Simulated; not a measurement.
# KBe4I: what a guessed cell relaxes into, part 2 of 2

The task: take a trial cell of KBe4I to zero force and stress.

DFT PBE, scalar-relativistic, plane waves, PAW. The steps go on from the part before.

## Step 4: Relaxing again on a mesh for the new cell

File input.yaml:

```yaml
crystal:
  lattice:
    - [0.0, 3.8481015822, 3.8481015822]
    - [3.8481015822, 0.0, 3.8481015822]
    - [3.8481015822, 3.8481015822, 0.0]
  atoms:
    - { symbol: K, position: [0.0, 0.0, 0.0] }
    - { symbol: Be, position: [0.6469490818, 0.0591527545, 0.6469490818] }
    - { symbol: Be, position: [0.6469490818, 0.6469490818, 0.0591527545] }
    - { symbol: Be, position: [0.6469490818, 0.6469490818, 0.6469490818] }
    - { symbol: Be, position: [0.0591527545, 0.6469490818, 0.6469490818] }
    - { symbol: I, position: [0.25, 0.25, 0.25] }
basis:
  ecutwfc: 420
kpoints:
  mp_grid: { grid: [8, 8, 8] }
hamiltonian:
  xc: pbe
scf:
  occupations: { method: gaussian, width: 0.1 }
output:
  forces: true
  stress: true
  eigenvalues: true
relax:
  adjacent_minimum: "off"
  f_tol: 0.01
  max_steps: 80
  cell: { stress_tol: 0.05 }
```

Launch:

```bash
$ dft run input.yaml --threads 1 --pin off --max-ram 2560MiB --backend cpu --events-out ev --progress --plain --runs-dir out
```

Log, cut to the lines that bear on the results:

```text
Warning: RAYON_NUM_THREADS=1 ignored (pool sized by the plan → 1); use --threads N
[...]
Pseudopotentials: kind: paw
Pseudopotential: K, paw, valence charge 9, recommended cutoff 420 eV (normal), K.paw
Pseudopotential: Be, paw, valence charge 2, recommended cutoff 420 eV (normal), Be.paw
Pseudopotential: I, paw, valence charge 17, recommended cutoff 420 eV (normal), I.paw
Functional definition: PBE
[...]
Crystal: 6 atoms, lattice volume = 113.964 Å³
Basis set: ecut = 420 eV, 2229 PW (Γ), exchange–correlation on 80×80×80 points (8 copies of the dense FFT grid, shifted against one another)
Bands: 23, of which v1, the nominal top of the filled ones, is band 17 counted from 1 (16 counted from 0)
Symmetry: 24 space group operations
Space group: F-43m (ITA 216), of the structure as read, at distance tolerance 4.8e-5 Å
k-points: 29 of 512 (time reversal used)
[...]
       -0.000000       0.000000       0.036157
  P = ⅓ Tr σ = 0.0362 GPa (0.362 kbar)
--- Band table (eV; the first three rows and the last of 29) ---
[... band rows left out ...]
[...]
--- Relaxed structure (1 steps of the walk, 1 accepted, 1 SCFs on fresh bases) ---
  F+E_penalty+E_count = -9415.63669651 eV   max|allowed force component| = 6.500e-4 eV/Å   (the final SCF, on the basis selected at the relaxed cell)
  cell:  # Å, volume = 113.9645 Å³
    - [0.0, 3.8481015822, 3.8481015822]
    - [3.8481015822, 0.0, 3.8481015822]
    - [3.8481015822, 3.8481015822, 0.0]
  atoms:
    - { symbol: K, position: [8.673617379884035e-18, 8.673617379884035e-18, 8.673617379884035e-18] }
    - { symbol: Be, position: [0.646949081825, 0.05915275452500002, 0.646949081825] }
    - { symbol: Be, position: [0.646949081825, 0.646949081825, 0.05915275452500002] }
    - { symbol: Be, position: [0.646949081825, 0.646949081825, 0.646949081825] }
    - { symbol: Be, position: [0.05915275452500002, 0.646949081825, 0.646949081825] }
    - { symbol: I, position: [0.24999999999999997, 0.24999999999999997, 0.24999999999999997] }
```

Wall time 4.5 s (1 thread of AMD EPYC 9R45 (Zen 5), shared host); peak memory 0.45 GiB.

Relaxation path:

```csv
step,E - E(step 1) (eV/cell),largest force component (eV/Å),pressure (GPa),volume (Å³)
1,0.0000,0.0007,0.04,113.96
2,0.0000,0.0006,0.04,113.96
```

Step 1 is the start. Step 2 repeats the geometry before it on a plane-wave basis chosen anew for that cell, so its energy need not be comparable with the rows above.

Lengths and angles in the start's conventional setting:

|  | before | after | change |
| --- | --- | --- | --- |
| a (Å) | 7.696 | 7.696 | 0.0 % |
| b (Å) | 7.696 | 7.696 | 0.0 % |
| c (Å) | 7.696 | 7.696 | 0.0 % |
| volume (Å³/atom) | 18.99 | 18.99 | 0.0 % |
| shortest distance (Å) | 2.243 | 2.243 | 0.0 % |
| space group (0.01 Å) | F-43m | F-43m | same |

The run keeps the 24 symmetry operations of the start, so it could not have lowered the symmetry.

## Step 5: Changing settings: ecutwfc 44.1 Ry, ecutrho_ratio 12

input.yaml, as its differences from that of step 4:

```diff
@@ -13,3 +13,4 @@
 basis:
-  ecutwfc: 420
+  ecutwfc: "44.1 Ry"
+  ecutrho_ratio: 12
 kpoints:
@@ -22,8 +23,3 @@
   forces: true
+  eigenvalues: true
   stress: true
-  eigenvalues: true
-relax:
-  adjacent_minimum: "off"
-  f_tol: 0.01
-  max_steps: 80
-  cell: { stress_tol: 0.05 }
```

Launch:

```bash
$ dft run input.yaml --threads 1 --pin off --max-ram 2560MiB --backend cpu --events-out ev --progress --plain --runs-dir out
```

Log, cut to the lines that bear on the results:

```text
Warning: RAYON_NUM_THREADS=1 ignored (pool sized by the plan → 1); use --threads N
[...]
[... 5 set-up lines as earlier in the session ...]
[...]
Crystal: 6 atoms, lattice volume = 113.964 Å³
Basis set: ecut = 600.0110667240353 eV, 3839 PW (Γ), exchange–correlation on 160×160×160 points (8 copies of the dense FFT grid, shifted against one another)
Bands: 23, of which v1, the nominal top of the filled ones, is band 17 counted from 1 (16 counted from 0)
[... 2 set-up lines as earlier in the session ...]
k-points: 29 of 512 (time reversal used)
[...]
SCF iter   7: F=-9415.638805 eV  HF=-9415.638805 eV  |F-HF|=3.28e-9  |Δ(HF+E_count)|=   3.32e-8  Δρ=2.28e-6  dr2=1.09e-8  ethr=2.94e-10  ⟨swp⟩=9.8  Hψ=3053  notcnv=0
[...]
SCF converged after 7 iterations
Free energy (F): -9415.638805 eV
[...]
E sigma→0 (E₀):  -9415.630746 eV
Entropy (-TS):   -0.016117 eV (-2.686 meV/atom)
Fermi energy:    6.268298 eV
[...]
--- Forces (eV/Å), atoms counted from 1 ---
  atom   1  K     -0.00000000     0.00000000    -0.00000000
  atom   2  Be     0.00068096    -0.00068096     0.00068096
  atom   3  Be     0.00068096     0.00068096    -0.00068096
  atom   4  Be    -0.00068096    -0.00068096    -0.00068096
  atom   5  Be    -0.00068096     0.00068096     0.00068096
  atom   6  I     -0.00000000     0.00000000     0.00000000
[...]
--- Stress (GPa, compression-positive) ---
        0.035950       0.000000      -0.000000
        0.000000       0.035950       0.000000
       -0.000000       0.000000       0.035950
  P = ⅓ Tr σ = 0.0360 GPa (0.360 kbar)
--- Band table (eV; the first three rows and the last of 29) ---
[... band rows left out ...]
[...]
```

Run time: 3.6 s. Hardware: 1 thread of AMD EPYC 9R45 (Zen 5), shared host; peak memory 0.87 GiB.

```
    run     ending  energy change  pressure (GPa)  gap (eV)  force (eV/Å)  cycles   time
 step 4  converged              0             0.0      0.00          0.00       -  4.5 s
variant  converged  -0.4 meV/atom             0.0      0.00          0.00       7  3.6 s
```

Changing the cutoff and numerical grids hardly moves the energy: -0.4 meV/atom.

## Step 6: Results

The summary covers parts 1 to 2. Changes of volume or cell count from the first structure of part 1.

```
                              quantity                                                                      value
symmetry at the end (tolerance 0.05 Å)                                                space group F-43m (No. 216)
                     conventional cell  a = 7.696 Å, b = 7.696 Å, c = 7.696 Å, α = 90.00°, β = 90.00°, γ = 90.00°
                                volume                                                              18.99 Å³/atom
              energy over the elements                                                              +1.02 eV/atom
                       gap on the mesh                                                               none (metal)
```

In words: The space group F-43m (No. 216) is kept, and the volume per atom grows by 7.8 % from the first guess. With a positive formation energy it can't be a ground state. No finished test with a distortion of lower symmetry is shown, so the end may be a saddle point. Spin-orbit coupling is left out for I. Spin polarisation is off in the runs that give these values; a magnetic solution could lie lower.
